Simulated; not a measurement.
A first try at relaxations under a series of pressures of NaBeH3, space group Pm-3m, using the Python package of the program (0.2.0).

Contents of `nabeh3.xyz`:
```text
5
Lattice="3.342892 0.0 0.0 0.0 3.342892 0.0 0.0 0.0 3.342892" Properties=species:S:1:pos:R:3 pbc="T T T"
Na    1.67144600    1.67144600    1.67144600
Be    0.00000000    0.00000000    0.00000000
H     1.67144600    0.00000000    0.00000000
H     0.00000000    1.67144600    0.00000000
H     0.00000000    0.00000000    1.67144600
```

`compress.py`:
```python
from dataclasses import dataclass

import dft as az
import numpy as np


@dataclass(frozen=True)
class Options:
    functional: str = "lda"
    cutoff_ev: int = 510
    mesh: tuple[int, ...] = (6, 6, 6)
    smearing: str = "fixed"
    method: str = "mp2"


opts = Options()

def edges_and_angles(cell):
    cell = np.asarray(cell)
    a, b, c = np.linalg.norm(cell, axis=1)
    cosines = cell[1] @ cell[2] / (b * c), cell[0] @ cell[2] / (a * c), cell[0] @ cell[1] / (a * b)
    return (a, b, c, *np.degrees(np.arccos(cosines)))


def main() -> None:
    nabeh3 = az.Crystal.from_extxyz("nabeh3.xyz")

    base = (
        nabeh3.calculation()
        .functional(opts.functional)
        .basis(opts.cutoff_ev)
        .kpoints(mesh=opts.mesh)
        .occupations(opts.smearing)
        .correlation(opts.method)
    )

    rows = []
    for pressure in [0, 5, 10, 20]:
        outcome = base.relax(cell=True, pressure=pressure, max_steps=30).run()
        cell = outcome.lattice.cell_ang
        n_atoms = len(outcome.lattice.sites)
        volume = abs(np.linalg.det(cell)) / n_atoms
        enthalpy = outcome.report["free_energy_ev"] / n_atoms + pressure * volume / 160.21766
        rows.append((pressure, volume, enthalpy, *edges_and_angles(cell)))
        print(f"{pressure} GPa done: {volume:.4f} A^3/atom")

    print(" P (GPa)  V (A^3/atom)  H (eV/atom)     a       b       c")
    for row in rows:
        print("{:8.1f} {:12.4f} {:14.5f} {:7.4f} {:7.4f} {:7.4f}".format(*row[:6]))
    p, v = np.array([row[0] for row in rows], float), np.array([row[1] for row in rows])
    print("mean bulk modulus between rows (GPa):", np.round(-np.diff(p) / np.diff(np.log(v)), 1))


if __name__ == "__main__":
    main()
```

```console
$ python compress.py
Traceback (most recent call last):
  File "compress.py", line 55, in <module>
    main()
    ~~~~^^
  File "compress.py", line 39, in main
    outcome = base.relax(cell=True, pressure=pressure, max_steps=30).run()
  ...
dft.RefusalError: invalid value for `correlation`: it needs basis.gaussian or hamiltonian.integrals
```
(Library frames cut from the traceback.)

What is wrong, and how is it mended?

The fault: a wavefunction method is asked of a plane-wave crystal. The correction:

```diff
--- before
+++ after
@@ -12,3 +12,2 @@
     smearing: str = "fixed"
-    method: str = "mp2"
 
@@ -33,3 +32,2 @@
         .occupations(opts.smearing)
-        .correlation(opts.method)
     )
```

The mended script runs so:

```console
$ python compress.py
0 GPa done: 7.0643 A^3/atom
5 GPa done: 6.6073 A^3/atom
10 GPa done: 6.2548 A^3/atom
20 GPa done: 5.7286 A^3/atom
 P (GPa)  V (A^3/atom)  H (eV/atom)     a       b       c
     0.0       7.0643     -320.45090  3.2811  3.2811  3.2811
     5.0       6.6073     -320.23789  3.2087  3.2087  3.2087
    10.0       6.2548     -320.03745  3.1506  3.1506  3.1506
    20.0       5.7286     -319.66455  3.0596  3.0596  3.0596
mean bulk modulus between rows (GPa): [ 74.8  91.2 113.8]
```

Caveats:
- Absolute energies stand on the zero of these potentials, so only differences at equal settings mean something.
- At a fixed pressure a relaxation lowers the enthalpy F + PV, while F alone can rise.
- This cell is a computed structure, which may not be the phase found in nature.
- Symmetry holds the cell in this phase, whether or not it is the stable one at each pressure.
- The whole script took 12 s on 1 thread of Arm Neoverse V1, with other jobs on the host, peak memory 0.35 GiB.
